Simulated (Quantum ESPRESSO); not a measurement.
## Sn3Se: equation of state with LDA

Sn3Se:

```
Sn Se
1.0
     0.00000    3.73314    3.73314
     3.73314    0.00000    3.73314
     3.73314    3.73314    0.00000
Sn Se
3 1
Cartesian
  3.7331 3.7331 3.7331
  5.5997 5.5997 5.5997
  1.8666 1.8666 1.8666
  0.0000 0.0000 0.0000
```

The cell comes from a database or a generator and needn't be the stable form of this composition.

```json
{
 "Program": "Quantum ESPRESSO 7.5",
 "Task": "equation of state",
 "Functional": "LDA",
 "Potentials or basis": "GBRV 1.5 LDA",
 "Cutoff": "925 eV",
 "Density cutoff": "7401 eV",
 "k mesh": "6 × 6 × 6",
 "Occupations": "fermi-dirac, width 0.05 eV",
 "Spin": "no spin polarisation",
 "Form of the LDA correlation": "PZ81",
 "Mixing beta": "0.5",
 "Most SCF iterations": "120",
 "SCF threshold": "8e-10 Ry"
}
```

```
Equilibrium volume : 23.83 Å³/atom (rough: see the caveat)
Bulk modulus       : 63 GPa (rough)
```

Energy against volume, from the lowest point:
```
volume (Å³/atom)  energy (meV/atom)
          24.452               0.00
          24.973               6.84
          25.493              17.12
          26.013              30.30
          26.533              46.15
          27.054              64.27
          27.574              84.40
```

All runs of the series together: 7.5 min on 2 threads of Arm Neoverse V2 (shared host).

Caveat: the minimum lies near or beyond the end of the volumes run.
